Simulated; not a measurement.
**Sn: energy landscapes**

The task, for Sn: break the symmetry and see whether a relaxation comes back.

Method: DFT r2SCAN, scalar-relativistic, plane waves, PAW.

1 further run of the same task is left out (set aside as unsound or not needed).

## (1) Starting point

The structure is tetragonal, space group I4/mmm (No. 139). Conventional cell: a = 3.242 Å, b = 3.242 Å, c = 5.199 Å, α = 90.00°, β = 90.00°, γ = 90.00°. Around Sn (site symmetry 4/mmm) lie 12 Sn at 3.24 to 3.47 Å.

Structure file:

```
Sn
1.0
    -1.62111    1.62111    2.59952
     1.62111   -1.62111    2.59952
     1.62111    1.62111   -2.59952
Sn
1
Cartesian
  0.0000 0.0000 0.0000
```

It is the result of an earlier relaxation at this level (volume 27.33 Å³/atom; gap on the mesh: none (metal)).

## (2) The undisturbed cell

Contents of input.yaml:

```yaml
crystal:
  lattice:
    - [-1.6211128905, 1.6211128905, 2.5995156518]
    - [1.6211128905, -1.6211128905, 2.5995156518]
    - [1.6211128905, 1.6211128905, -2.5995156518]
  atoms:
    - { symbol: Sn, position: [0.0, 0.0, 0.0] }
basis:
  ecutwfc: 500
kpoints:
  mp_grid: { grid: [14, 14, 14] }
hamiltonian:
  xc: r2scan
scf:
  occupations: { method: gaussian, width: 0.15 }
output:
  forces: true
  stress: true
  eigenvalues: true
  write_density: true
  write_potential: true
  elf: true
  volumetric_format: npy
```

The run is started by

```sh
> dft run input.yaml --threads 2 --pin off --max-ram 5120MiB --backend cpu --events-out ev --progress --plain --runs-dir out
```

What it wrote, shortened:

```text
Warning: RAYON_NUM_THREADS=2 ignored (pool sized by the plan → 2); use --threads N
[...]
Pseudopotentials: kind: paw
Pseudopotential: Sn, paw, valence charge 14, recommended cutoff 500 eV (meta_gga), Sn.paw
Functional definition: r2SCAN
[...]
Crystal: 1 atoms, lattice volume = 27.326 Å³
Basis set: ecut = 500 eV, 713 PW (Γ), exchange–correlation on 108×108×108 points (64 copies of the dense FFT grid, shifted against one another)
Bands: 11, of which v1, the nominal top of the filled ones, is band 7 counted from 1 (6 counted from 0)
Symmetry: 16 space group operations
Space group: I4/mmm (ITA 139), of the structure as read, at distance tolerance 3.0e-5 Å
k-points: 244 of 2744
[...]
SCF converged after 6 iterations
Free energy (F): -6038.399095 eV
[...]
E sigma→0 (E₀):  -6038.396336 eV
Entropy (-TS):   -0.005517 eV (-5.517 meV/atom)
Fermi energy:    10.781706 eV
[...]
--- Forces (eV/Å), atoms counted from 1 ---
  atom   1  Sn    -0.00000000     0.00000000     0.00000000
[...]
--- Stress (GPa, compression-positive) ---
       -0.001326       0.000000       0.000000
        0.000000      -0.001326      -0.000000
        0.000000       0.000000      -0.175734
  P = ⅓ Tr σ = -0.0595 GPa (-0.595 kbar)
--- Band table (eV; the first three rows and the last of 244) ---
  k-point 0: bands = ["-11.6281", "-11.5403", "-11.5317", "-11.5317", "-11.4325", "-0.9116", "18.8416", "18.9053", "18.9053", "22.1943", "22.7687"]
[...]
```

It took 3 s on 2 threads of Intel Xeon 6975P-C (Granite Rapids), shared host; peak memory 0.52 GiB.

The maps below are laid out on this run's own conventional cell (a, b, c = 3.242, 3.242, 5.199 Å).

Density in a lattice plane of the grid's cell (edges 3.24 and 5.20 Å, at 0.000 of the third edge), which holds Sn.

Ten even steps from ' ' (0.05 e/Å³) to '@' (16.59 e/Å³):
```
##++::..              ..::++
--::..                  ..::
                            
                            
                            
                            
                            
                            
                            
                            
                            
                            
                            
                            
                            
                            
                            
--::..                  ..::
##++::..              ..::++
@@##--..              ..--##
```
Columns run along the first of these edges and rows up along the second, over one cell in 14 and 20 even steps from the bottom left corner. Atoms in the plane (fractional): Sn at (0.00, 0.00).

ELF in the same plane.

Values, 12 rows by 8 columns:
```
0.04 0.15 0.33 0.38 0.38 0.38 0.33 0.15
0.31 0.33 0.34 0.35 0.29 0.35 0.34 0.33
0.34 0.34 0.31 0.26 0.23 0.26 0.31 0.34
0.19 0.19 0.21 0.26 0.29 0.26 0.21 0.19
0.08 0.12 0.23 0.34 0.38 0.34 0.23 0.12
0.07 0.11 0.25 0.37 0.41 0.37 0.25 0.11
0.08 0.12 0.23 0.34 0.38 0.34 0.23 0.12
0.19 0.19 0.21 0.26 0.29 0.26 0.21 0.19
0.34 0.34 0.31 0.26 0.23 0.26 0.31 0.34
0.31 0.33 0.34 0.35 0.29 0.35 0.34 0.33
0.04 0.15 0.33 0.38 0.38 0.38 0.33 0.15
0.00 0.02 0.31 0.36 0.41 0.36 0.31 0.02
```
Columns run along the first of these edges and rows up along the second, over one cell in 8 and 12 even steps from the bottom left corner. Atoms in the plane (fractional): Sn at (0.00, 0.00).

Both are smooth fields of the valence electrons: close to the nuclei they are not physical.

Reference values: F = -6038.3991 eV; pressure -0.06 GPa; largest force 0.000 eV/Å; gap on the mesh none (metal).

## (3) Breaking the symmetry

Cell sheared at random, sigma 0.01. Displacements in the unstrained cell, with the mean shift removed:

```csv
atom,ux (Å),uy (Å),uz (Å)
Sn1,0.000,0.000,0.000
```

Strain (xx, yy, zz, yz, xz, xy; engineering shear): (-0.0129, 0.0146, -0.0017, -0.0331, 0.0006, -0.0039).

## (4) Single point of the disturbed structure

input.yaml, as its differences from that of step 2:

```diff
@@ -2,5 +2,5 @@
   lattice:
-    - [-1.6211128905, 1.6211128905, 2.5995156518]
-    - [1.6211128905, -1.6211128905, 2.5995156518]
-    - [1.6211128905, 1.6211128905, -2.5995156518]
+    - [-1.6026236707, 1.604997316, 2.5677724375]
+    - [1.6041780358, -1.6909531293, 2.6223456339]
+    - [1.5962526158, 1.6845820744, -2.621376299]
   atoms:
```

The run is started by

```sh
> dft run input.yaml --threads 2 --pin off --max-ram 5120MiB --backend cpu --events-out ev --progress --plain --runs-dir out
```

What it wrote, shortened:

```text
Warning: RAYON_NUM_THREADS=2 ignored (pool sized by the plan → 2); use --threads N
[...]
[... 3 set-up lines as earlier in the session ...]
[...]
Crystal: 1 atoms, lattice volume = 27.313 Å³
Basis set: ecut = 500 eV, 699 PW (Γ), exchange–correlation on 100×108×108 points (64 copies of the dense FFT grid, shifted against one another)
[...]
Fermi energy:    10.773247 eV
[...]
--- Forces (eV/Å), atoms counted from 1 ---
  atom   1  Sn     0.00000000     0.00000000     0.00000000
[...]
--- Stress (GPa, compression-positive) ---
        1.213651      -0.019843       0.021229
       -0.019843      -0.939543       0.047532
        0.021229       0.047532      -0.056518
  P = ⅓ Tr σ = 0.0725 GPa (0.725 kbar)
--- Band table (eV; the first three rows and the last of 1376) ---
  k-point 0: bands = ["-11.6239", "-11.5418", "-11.5215", "-11.5171", "-11.4255", "-0.9109", "18.2405", "19.0690", "19.3199", "22.2844", "22.4126"]
[...]
```

It took 14 s on 2 threads of Intel Xeon 6975P-C (Granite Rapids), shared host; peak memory 0.86 GiB.

Density in a lattice plane of the grid's cell (edges 3.43 and 3.50 Å, at 0.000 of the third edge), which holds Sn.

Ten even steps from '0' (0.10 e/Å³) to '9' (16.59 e/Å³):
```
864210000000000000013578
532100000000000000123456
211000000000000000112333
100000000000000000011221
000000000000000000001100
000000000000000000000000
000000000000000000000000
000000000000000000000000
000000000000000000000000
000000000000000000000000
000000000000000000000000
000000000000000000000000
000000000000000000000000
000000000000000000000000
000110000000000000000000
112211000000000000000000
233321100000000000000011
565432100000000000000123
887531000000000000001246
986421000000000000012468
```
Columns run along the first of these edges and rows up along the second, over one cell in 24 and 20 even steps from the bottom left corner. Atoms in the plane (fractional): Sn at (0.00, 0.00).

ELF in the same plane.

Values, 12 rows by 12 columns:
```
0.01 0.10 0.28 0.33 0.35 0.31 0.31 0.35 0.33 0.26 0.06 0.01
0.13 0.28 0.33 0.34 0.31 0.28 0.35 0.34 0.33 0.25 0.10 0.07
0.31 0.33 0.34 0.31 0.25 0.28 0.37 0.35 0.33 0.31 0.26 0.27
0.33 0.35 0.31 0.24 0.24 0.31 0.39 0.37 0.33 0.33 0.33 0.33
0.33 0.29 0.26 0.27 0.30 0.35 0.39 0.40 0.37 0.36 0.35 0.35
0.27 0.29 0.34 0.37 0.38 0.39 0.39 0.39 0.38 0.37 0.34 0.29
0.33 0.35 0.35 0.36 0.37 0.40 0.39 0.35 0.30 0.27 0.26 0.29
0.33 0.33 0.33 0.33 0.33 0.37 0.39 0.31 0.24 0.24 0.31 0.35
0.31 0.27 0.26 0.31 0.33 0.35 0.37 0.28 0.25 0.31 0.34 0.33
0.13 0.07 0.10 0.25 0.33 0.34 0.35 0.28 0.31 0.34 0.33 0.28
0.01 0.01 0.06 0.26 0.33 0.35 0.31 0.31 0.35 0.33 0.28 0.10
0.00 0.01 0.12 0.31 0.33 0.34 0.29 0.34 0.33 0.31 0.12 0.01
```
Columns run along the first of these edges and rows up along the second, over one cell in 12 and 12 even steps from the bottom left corner. Atoms in the plane (fractional): Sn at (0.00, 0.00).

Both are smooth fields of the valence electrons: close to the nuclei they are not physical.

(Part 1 of 2 ends here.)
